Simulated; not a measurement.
## Nudged elastic band run: W₈C₈O

The input (input.yaml):

```yaml
crystal:
  lattice:
    - [5.71566, 0.0, 0.0]
    - [0.0, 5.6104, 0.0]
    - [0.0, 0.0, 17.124922]
  atoms:
    - { symbol: W, position: [0.0, 0.0, 0.0583944] }
    - { symbol: C, position: [0.00080386, 0.24495061, 0.15004012] }
    - { symbol: W, position: [0.25349959, -0.00443446, 0.19775015] }
    - { symbol: C, position: [0.01639568, 0.24740837, 0.24646984] }
    - { symbol: W, position: [0.0, 0.5, 0.0583944] }
    - { symbol: C, position: [0.00872157, 0.74607408, 0.15198883] }
    - { symbol: W, position: [0.25876308, 0.50362455, 0.202853] }
    - { symbol: C, position: [0.48001069, 0.63084952, 0.28964592] }
    - { symbol: W, position: [0.5, 0.0, 0.0583944] }
    - { symbol: C, position: [0.50456402, 0.25395336, 0.15354476] }
    - { symbol: W, position: [0.74068855, 0.00585175, 0.21672737] }
    - { symbol: C, position: [0.5858236, 0.10752284, 0.31886826] }
    - { symbol: W, position: [0.5, 0.5, 0.0583944] }
    - { symbol: C, position: [0.51156114, 0.75323175, 0.14758363] }
    - { symbol: W, position: [0.75488119, 0.50183621, 0.20362604] }
    - { symbol: C, position: [0.69001808, 0.72363397, 0.30099175] }
    - { symbol: O, position: [0.51772926, 0.157146, 0.38043503] }
basis:
  ecutwfc: 420.0
kpoints:
  mp_grid: { grid: [4, 5, 1] }
hamiltonian:
  xc: pbe
  pseudopotentials: { kind: paw, paw: { folder: soft_1 } }
scf:
  occupations: { method: gaussian, width: 0.05 }
  lower_state_search: "off"
neb:
  images: 5
  f_tol: 0.05
  initial_path: idpp
  max_iterations: 27
  spring: 2.0
  constraints: [{ sites: [0, 4, 8, 12] }]
  final_atoms:
    - { symbol: W, position: [0.0, 0.0, 0.05839443] }
    - { symbol: C, position: [-0.00853639, 0.25400241, 0.15196054] }
    - { symbol: W, position: [0.25956011, -0.00587419, 0.21673584] }
    - { symbol: C, position: [0.31015214, 0.27608493, 0.30098037] }
    - { symbol: W, position: [0.0, 0.5, 0.05839443] }
    - { symbol: C, position: [-0.00066208, 0.75495617, 0.15003502] }
    - { symbol: W, position: [0.24525413, 0.49818563, 0.20354871] }
    - { symbol: C, position: [0.41517742, 0.89247915, 0.31875211] }
    - { symbol: W, position: [0.5, 0.0, 0.05839443] }
    - { symbol: C, position: [0.48860608, 0.24684469, 0.14761154] }
    - { symbol: W, position: [0.7467608, 0.00447062, 0.19773662] }
    - { symbol: C, position: [0.52003463, 0.36897067, 0.28959583] }
    - { symbol: W, position: [0.5, 0.5, 0.05839443] }
    - { symbol: C, position: [0.49562863, 0.74610137, 0.1535241] }
    - { symbol: W, position: [0.7414041, 0.49636576, 0.20276929] }
    - { symbol: C, position: [0.98372728, 0.75260729, 0.24645707] }
    - { symbol: O, position: [0.48376781, 0.8434906, 0.3803111] }
  order_check: true
```

Command:

```bash
$ dft run input.yaml --threads 4 --pin off --max-ram 10240MiB --backend cpu --events-out ev --progress --plain --runs-dir out
```

Output, in part (warnings, iteration lines):

```
NEB end point (image 0): max|allowed force component| = 2.231e-2 eV/Å (the criterion of neb.relax_end_points is 1.000e-2)
NEB end point (image 6): max|allowed force component| = 1.197e-2 eV/Å (the criterion of neb.relax_end_points is 1.000e-2)
NEB iter   1: max|band force component| = 8.179e0 eV/Å  barrier→ = 14.1543 eV  barrier← = 14.1543 eV  Δτ_max = 0.2000 Å  (81 SCF iters)
NEB iter   2: max|band force component| = 7.186e0 eV/Å  barrier→ = 11.1944 eV  barrier← = 11.1945 eV  Δτ_max = 0.2000 Å  (51 SCF iters)
NEB iter   3: max|band force component| = 2.174e1 eV/Å  barrier→ = 8.6807 eV  barrier← = 8.6808 eV  Δτ_max = 0.1022 Å  (50 SCF iters)
NEB iter   4: max|band force component| = 4.480e0 eV/Å  barrier→ = 7.0248 eV  barrier← = 7.0248 eV  Δτ_max = 0.2000 Å  (48 SCF iters)
NEB iter   5: max|band force component| = 2.446e0 eV/Å  barrier→ = 3.8847 eV  barrier← = 3.8847 eV  Δτ_max = 0.2000 Å  (45 SCF iters)
NEB iter   6: max|band force component| = 8.726e0 eV/Å  barrier→ = 4.0886 eV  barrier← = 4.0886 eV  Δτ_max = 0.1005 Å  (44 SCF iters)
NEB iter   7: max|band force component| = 1.962e0 eV/Å  barrier→ = 2.9116 eV  barrier← = 2.9117 eV  Δτ_max = 0.2000 Å  (43 SCF iters)
NEB iter   8: max|band force component| = 2.053e0 eV/Å  barrier→ = 2.6376 eV  barrier← = 2.6377 eV  Δτ_max = 0.2000 Å  (48 SCF iters)
NEB iter   9: max|band force component| = 3.086e0 eV/Å  barrier→ = 2.4736 eV  barrier← = 2.4736 eV  Δτ_max = 0.1054 Å  (47 SCF iters)
NEB iter  10: max|band force component| = 1.451e0 eV/Å  barrier→ = 2.4329 eV  barrier← = 2.4330 eV  Δτ_max = 0.1037 Å  (43 SCF iters)
NEB iter  11: max|band force component| = 2.310e0 eV/Å  barrier→ = 2.4059 eV  barrier← = 2.4059 eV  Δτ_max = 0.0505 Å  (42 SCF iters)
NEB iter  12: max|band force component| = 1.663e0 eV/Å  barrier→ = 2.4012 eV  barrier← = 2.4013 eV  Δτ_max = 0.1002 Å  (40 SCF iters)
NEB iter  13: max|band force component| = 1.514e0 eV/Å  barrier→ = 2.4002 eV  barrier← = 2.4003 eV  Δτ_max = 0.2000 Å  (43 SCF iters)
NEB iter  14: max|band force component| = 8.425e-1 eV/Å  barrier→ = 2.3991 eV  barrier← = 2.3991 eV  Δτ_max = 0.2000 Å  (48 SCF iters)
NEB iter  15: max|band force component| = 4.583e-1 eV/Å  barrier→ = 2.4004 eV  barrier← = 2.4004 eV  CI = image 3  Δτ_max = 0.2000 Å  (46 SCF iters)
NEB iter  16: max|band force component| = 1.630e0 eV/Å  barrier→ = 2.4036 eV  barrier← = 2.4037 eV  CI = image 3  Δτ_max = 0.1025 Å  (47 SCF iters)
NEB iter  17: max|band force component| = 5.974e-1 eV/Å  barrier→ = 2.4151 eV  barrier← = 2.4152 eV  CI = image 3  Δτ_max = 0.2000 Å  (45 SCF iters)
NEB iter  18: max|band force component| = 7.694e-1 eV/Å  barrier→ = 2.3570 eV  barrier← = 2.3571 eV  CI = image 3  Δτ_max = 0.2000 Å  (48 SCF iters)
NEB iter  19: max|band force component| = 6.855e-1 eV/Å  barrier→ = 2.4196 eV  barrier← = 2.4197 eV  CI = image 3  Δτ_max = 0.2000 Å  (48 SCF iters)
NEB iter  20: max|band force component| = 5.500e-1 eV/Å  barrier→ = 2.4294 eV  barrier← = 2.4295 eV  CI = image 3  Δτ_max = 0.1002 Å  (46 SCF iters)
NEB iter  21: max|band force component| = 6.843e-1 eV/Å  barrier→ = 2.4039 eV  barrier← = 2.4040 eV  CI = image 3  Δτ_max = 0.0507 Å  (44 SCF iters)
NEB iter  22: max|band force component| = 5.149e-1 eV/Å  barrier→ = 2.3955 eV  barrier← = 2.3956 eV  CI = image 3  Δτ_max = 0.0507 Å  (41 SCF iters)
NEB iter  23: max|band force component| = 6.104e-1 eV/Å  barrier→ = 2.3856 eV  barrier← = 2.3857 eV  CI = image 3  Δτ_max = 0.0251 Å  (41 SCF iters)
NEB iter  24: max|band force component| = 2.826e-1 eV/Å  barrier→ = 2.3789 eV  barrier← = 2.3790 eV  CI = image 3  Δτ_max = 0.0504 Å  (39 SCF iters)
NEB iter  25: max|band force component| = 6.219e-1 eV/Å  barrier→ = 2.3606 eV  barrier← = 2.3607 eV  CI = image 3  Δτ_max = 0.0254 Å  (42 SCF iters)
NEB iter  26: max|band force component| = 7.089e-1 eV/Å  barrier→ = 2.3501 eV  barrier← = 2.3501 eV  CI = image 3  Δτ_max = 0.0126 Å  (39 SCF iters)
NEB iter  27: max|band force component| = 5.633e-1 eV/Å  barrier→ = 2.3447 eV  barrier← = 2.3448 eV  CI = image 3  Δτ_max = 0.0126 Å  (35 SCF iters)
Error: NEB band did not converge after 27 iterations: max|band force component| = 5.63e-1 eV/Å (threshold 5.0e-2); raise `neb.max_iterations` in a new run, which can start from the last band evaluated (`neb.initial_path`, with `crystal.atoms` and `neb.final_atoms` set to its first and last images), …
```

The run ended unconverged. The band didn't meet its force threshold, so its energies are provisional: the largest band force was still 0.56 eV/Å, and over the last iterations the top moved between 2.34 and 2.36 eV. Neighbouring images lie up to 2.7 Å apart, so the band is torn or far too coarse. Inner images lie below an end point, which means an intermediate or an end that isn't the lowest structure nearby. Limits of this set-up: coarse k mesh, thin slab, slab without dipole correction, a typed lattice constant that wasn't relaxed here.

Final band (atoms are numbered from 1 in the order of the input):

| image | path coordinate (Å) | energy (eV) | C2–C4 (Å) | C4–W11 (Å) | C4–W15 (Å) |
| --- | --- | --- | --- | --- | --- |
| 0 | 0.00 | 0.00 | 1.65 | 2.14 | 2.19 |
| 1 | 2.55 | 1.93 | 2.36 | 2.21 | 2.83 |
| 2 | 5.17 | -0.18 | 2.93 | 3.49 | 3.46 |
| 3 | 7.84 | 2.34 | 2.88 | 3.39 | 3.47 |
| 4 | 10.57 | -0.24 | 2.92 | 3.38 | 3.35 |
| 5 | 13.26 | 2.11 | 3.23 | 3.30 | 3.30 |
| 6 | 15.90 | 0.00 | 3.14 | 3.42 | 3.23 |

Time of the run: 55 min on 4 threads of Arm Neoverse V1 (shared host), peak memory 3.6 GiB.
